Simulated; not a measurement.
# Rb2MgF4: normal modes

The task, for Rb2MgF4: relax the cell and compute the harmonic modes.

Program: an electronic-structure code. Level of theory: DFT PBE, scalar-relativistic, plane waves, PAW. These are calculated values, not measurements.

3 further runs of the same task are left out: 3 that didn't finish.

### Step 1. The starting structure

It takes space group I4/mmm (No. 139, tetragonal). Conventional cell: a = 4.045 Å, b = 4.045 Å, c = 13.772 Å, α = 90.00°, β = 90.00°, γ = 90.00°. Around Rb (site symmetry 4mm) lie 9 F at 2.83 to 2.88 Å. Mg (site symmetry 4/mmm) is surrounded by 6 F at 2.00 to 2.02 Å. F (site symmetry mmm) is surrounded by 2 Mg at 2.02 Å and 4 Rb at 2.88 Å. F (site symmetry 4mm) has 1 Mg at 2.00 Å and 5 Rb at 2.83 to 2.86 Å as nearest neighbours.

Coordinates:

```cif
data_structure
_symmetry_space_group_name_H-M 'P 1'
_symmetry_Int_Tables_number 1
_cell_length_a 7.4562
_cell_length_b 7.4562
_cell_length_c 7.4562
_cell_angle_alpha 148.525
_cell_angle_beta 148.525
_cell_angle_gamma 45.111
_cell_volume 112.65
loop_
_atom_site_label
_atom_site_type_symbol
_atom_site_fract_x
_atom_site_fract_y
_atom_site_fract_z
_atom_site_occupancy
Rb1 Rb 0.64917 0.64917 0.00000 1
Rb2 Rb 0.35083 0.35083 0.00000 1
Mg1 Mg 0.00000 0.00000 0.00000 1
F1 F 0.00000 0.50000 0.50000 1
F2 F 0.50000 0.00000 0.50000 1
F3 F 0.85498 0.85498 0.00000 1
F4 F 0.14502 0.14502 0.00000 1
```

The structure comes from the Materials Project (structure only).

### Step 2. Quick check of gap, pressure and forces

input.yaml reads:

```yaml
crystal:
  lattice:
    - [-2.0223625089, 2.0223625089, 6.8858340777]
    - [2.0223625089, -2.0223625089, 6.8858340777]
    - [2.0223625089, 2.0223625089, -6.8858340777]
  atoms:
    - { symbol: Rb, position: [0.6491713, 0.6491713, 0.0] }
    - { symbol: Rb, position: [0.3508287, 0.3508287, 0.0] }
    - { symbol: Mg, position: [0.0, 0.0, 0.0] }
    - { symbol: F, position: [0.0, 0.5, 0.5] }
    - { symbol: F, position: [0.5, 0.0, 0.5] }
    - { symbol: F, position: [0.85498308, 0.85498308, 0.0] }
    - { symbol: F, position: [0.14501692, 0.14501692, 0.0] }
basis:
  ecutwfc: 420
kpoints:
  mp_grid: { grid: [6, 6, 6] }
hamiltonian:
  xc: pbe
scf:
  occupations: { method: gaussian, width: 0.1 }
output:
  forces: true
  stress: true
  eigenvalues: true
```

Command:

```
$ dft run input.yaml --threads 2 --pin off --max-ram 5120MiB --backend cpu --events-out ev --progress --plain --runs-dir out
```

The program printed:

```text
Warning: RAYON_NUM_THREADS=2 ignored (pool sized by the plan → 2); use --threads N
basis.fft_grid_basis auto: the FFT boxes are laid along the combinations [[1, 0, 1], [0, 1, 1], [0, 0, 1]] of the cell's own vectors, 4.045, 4.045 and 7.456 Å long. The dense box has 30×30×50 points. Along the cell's own vectors, as sized, it would have 50×50×50, 2.78 times as many. Of the 16 symmetry operations that the crystal satisfies within crystal.symmetry.tolerance (time reversal apart; of a slab, those that keep its plane) the dense box along the cell's own vectors carries 16, and the one as laid loses 12 of those. basis.fft_grid_basis: typed keeps the cell's own vectors: state it where this run's energies or levels are differenced outside the engine with another run's, or held beside a run that keeps those vectors.
Engine: dft, aarch64-unknown-linux-gnu
Pseudopotentials: kind: paw
Pseudopotential: Rb, paw, valence charge 9, recommended cutoff 420 eV (normal), Rb.paw
Pseudopotential: Mg, paw, valence charge 10, recommended cutoff 420 eV (normal), Mg.paw
Pseudopotential: F, paw, valence charge 7, recommended cutoff 420 eV (normal), F.paw
Functional definition: PBE
  parameter kappa = 0.804
  parameter beta = 0.06672455060314922
  exchange = pbe_x(kappa = kappa, mu = beta*pi^2/3)
  correlation = pbe_c(beta = beta)
Crystal: 7 atoms, lattice volume = 112.651 Å³
Basis set: ecut = 420 eV, 2219 PW (Γ), FFT grids on a1+a3, a2+a3, a3, exchange–correlation on 60×60×100 points (8 copies of the dense FFT grid, shifted against one another)
Bands: 35, of which v1, the nominal top of the filled ones, is band 28 counted from 1 (27 counted from 0)
Symmetry: 16 space group operations
Space group: I4/mmm (ITA 139), of the structure as read, at distance tolerance 4.8e-5 Å
k-points: 30 of 216
Non-local potential: Rb, projectors of the file, l = 0: 3, l = 1: 2, l = 2: 2
Non-local potential: Mg, projectors of the file, l = 0: 3, l = 1: 2, l = 2: 1
Non-local potential: F, projectors of the file, l = 0: 2, l = 1: 2, l = 2: 1
PAW form: soft (Blöchl's): semilocal exchange-correlation on the pseudo side does not see the compensation charge
PAW one-centre angular grid: Rb, 110 points (default); XC on 64 Gauss nodes
PAW one-centre angular grid: Mg, 110 points (default); XC on 64 Gauss nodes
PAW one-centre angular grid: F, 110 points (default); XC on 64 Gauss nodes
Initial density: superposition of atomic densities (neutral atoms: chi_scale 0, normalization atom), corrected by the library's trained network
Initial wavefunctions: pseudopotential atomic-orbital guess
Functional: x = pbe(κ = 0.804, μ = 0.2195149727645171), c = pbe(β = 0.06672455060314922)
SCF iter   1: F=—  HF=-11702.408965 eV  |F-HF|=—  |Δ(HF+E_count)|=         —  Δρ=8.91e-4  dr2=7.94e-4  ethr=1.77e-3  ⟨swp⟩=7.8  Hψ=5145  notcnv=0  defer=1
preconditioner: auto → Resta (q_TF=auto, 2.428 Å⁻¹)  ε∞=2.9  [insulator: Δε(μ)=6.556 eV  Ē_g=17.626 eV  σ=0.100 eV  W_gap=1.00  n_scr=32 (ndim 8)  ℏωp=24.2 eV  f_vac=0.089  D(μ)=0.00/eV (n_scr^D=0)  ε∞_Penn≈2.9]
SCF iter   2: F=—  HF=-11702.409354 eV  |F-HF|=—  |Δ(HF+E_count)|=   3.89e-4  Δρ=5.97e-4  dr2=2.06e-4  ethr=1.42e-6  ⟨swp⟩=3.0  Hψ=2300  notcnv=0  defer=1
SCF iter   3: F=—  HF=-11702.409477 eV  |F-HF|=—  |Δ(HF+E_count)|=   1.23e-4  Δρ=2.01e-4  dr2=3.59e-5  ethr=3.68e-7  ⟨swp⟩=2.0  Hψ=1635  notcnv=0
automatic band count: iteration 3 solves 34 bands in place of 35: the levels show a gap, and the empty bands left out lie too high to hold charge; the band table lists the bands solved (type scf.n_extra_bands for more)
SCF iter   4: F=—  HF=-11702.409251 eV  |F-HF|=—  |Δ(HF+E_count)|=   2.26e-4  Δρ=1.04e-4  dr2=1.13e-5  ethr=6.42e-8  ⟨swp⟩=2.0  Hψ=1806  notcnv=0
SCF iter   5: F=—  HF=-11702.409271 eV  |F-HF|=—  |Δ(HF+E_count)|=   1.95e-5  Δρ=4.33e-5  dr2=2.45e-6  ethr=2.01e-8  ⟨swp⟩=2.0  Hψ=1523  notcnv=0
SCF iter   6: F=—  HF=-11702.409273 eV  |F-HF|=—  |Δ(HF+E_count)|=   1.79e-6  Δρ=1.33e-5  dr2=2.40e-7  ethr=4.38e-9  ⟨swp⟩=2.0  Hψ=1523  notcnv=0
SCF iter   7: F=-11702.409273 eV  HF=-11702.409273 eV  |F-HF|=1.11e-8  |Δ(HF+E_count)|=   1.23e-7  Δρ=2.52e-6  dr2=7.86e-9  ethr=1.79e-10  ⟨swp⟩=9.1  Hψ=4739  notcnv=0
SCF 1 converged in 7 iterations: F = -11702.409273 eV  dr2 = 7.86e-9
SCF converged after 7 iterations
Free energy (F): -11702.409273 eV
Harris-Foulkes:  -11702.409273 eV  (|F-HF|=1.11e-8)
Internal energy: -11702.409273 eV  (E = F + TS)
E sigma→0 (E₀):  -11702.409273 eV
Fermi energy:    6.005118 eV
--- Per-component energies (eV) ---
  E_band       = -565.030310
  E_kinetic    = 1297.008115
  E_local      = -5560.288568  (includes V_loc(G=0)·N_el)
  E_nonlocal   = 735.259006
  E_hartree    = 2028.646302
  E_xc         = -615.386590
  E_vxc        = -728.202816  (∫ρ·V_xc dr)
  E_paw        = -6330.667953  (= ΣΔE_a)
  E_vpaw       = -366.103329  (= ΣTr[D̂ρ^β])
  E_aug_tail   = 0.008378  (compensation charges beyond the density's cutoff)
  E_ewald      = -3256.987962
  E_smearing   = -0.000000  (= −TS)
  E_closure    = -0.000000  (closes the sum)
  Σ components = -11702.409273   (vs F -11702.409273, Δ=0.00e0)
--- Forces (eV/Å), atoms counted from 1 ---
  atom   1  Rb     0.00000000     0.00000000     0.04165035
  atom   2  Rb     0.00000000     0.00000000    -0.04165035
  atom   3  Mg    -0.00000000     0.00000000    -0.00000000
  atom   4  F      0.00000000     0.00000000     0.00000000
  atom   5  F      0.00000000     0.00000000    -0.00000000
  atom   6  F      0.00000000    -0.00000000    -0.15607755
  atom   7  F      0.00000000    -0.00000000     0.15607755
  max |Σ_I F_I| component: 5.55e-17 eV/Å
--- Stress (GPa, compression-positive) ---
        3.106084      -0.000000       0.000000
       -0.000000       3.106084       0.000000
        0.000000       0.000000       3.028571
  P = ⅓ Tr σ = 3.0802 GPa (30.802 kbar)
--- Band table (eV; the first three rows and the last of 30) ---
  k-point 0: bands = ["-68.0997", "-34.8699", "-34.8699", "-34.8478", "-20.0170", "-19.8880", "-17.1810", "-16.7509", "-16.3336", "-16.2921", "-4.3274", "-4.0376", "-4.0376", "-3.9323", "-3.9323", "-3.8990", "0.4997", "0.4997", "0.9873", "1.6620", "1.8966", "2.1250", "2.1250", "2.4119", "2.4119", "2.4613", "2.5714", "2.5714", "9.2862", "11.4381", "12.5224", "12.5761", "12.7957", "13.6967"]
  k-point 1: bands = ["-68.0997", "-34.8713", "-34.8712", "-34.8477", "-19.9749", "-19.8750", "-17.1240", "-16.7922", "-16.3503", "-16.3198", "-4.3492", "-4.1737", "-4.0465", "-3.9873", "-3.8897", "-3.8313", "0.1538", "0.7757", "0.9889", "1.7613", "1.7867", "1.8202", "2.0126", "2.1947", "2.2506", "2.5263", "2.5411", "2.6126", "10.1782", "11.7044", "12.9304", "13.2652", "13.2670", "13.8925"]
  k-point 2: bands = ["-68.0997", "-34.8740", "-34.8740", "-34.8476", "-19.8988", "-19.8578", "-16.9929", "-16.8730", "-16.3639", "-16.3567", "-4.4320", "-4.3794", "-4.1538", "-4.1034", "-4.0991", "-3.8792", "-0.3622", "1.2067", "1.2078", "1.3331", "1.6669", "1.9290", "1.9712", "2.2781", "2.4225", "2.4801", "2.6014", "2.6475", "11.5057", "11.8090", "12.4485", "13.3996", "14.1740", "14.6542"]
  k-point 29: bands = ["-68.0997", "-34.8699", "-34.8699", "-34.8478", "-19.9743", "-19.9315", "-17.1937", "-16.7509", "-16.3136", "-16.2961", "-4.3644", "-4.1049", "-4.1049", "-3.8818", "-3.8593", "-3.8593", "0.5079", "0.5079", "1.2819", "1.5598", "1.9002", "2.0994", "2.0994", "2.1975", "2.3707", "2.3707", "2.6115", "2.6115", "10.2168", "11.0655", "11.1850", "12.7396", "13.1808", "13.9638"]
```

It took 3.5 s on 2 threads of Arm Neoverse V2, shared host; peak memory 0.4 GiB.

From the probe: pressure 3.1 GPa, largest force 0.16 eV/Å, gap on this mesh 6.56 eV. By this gap the next run takes a mesh of 8×8×8 and a smearing of 0.02 eV.

(Continued in part 2 of 3.)
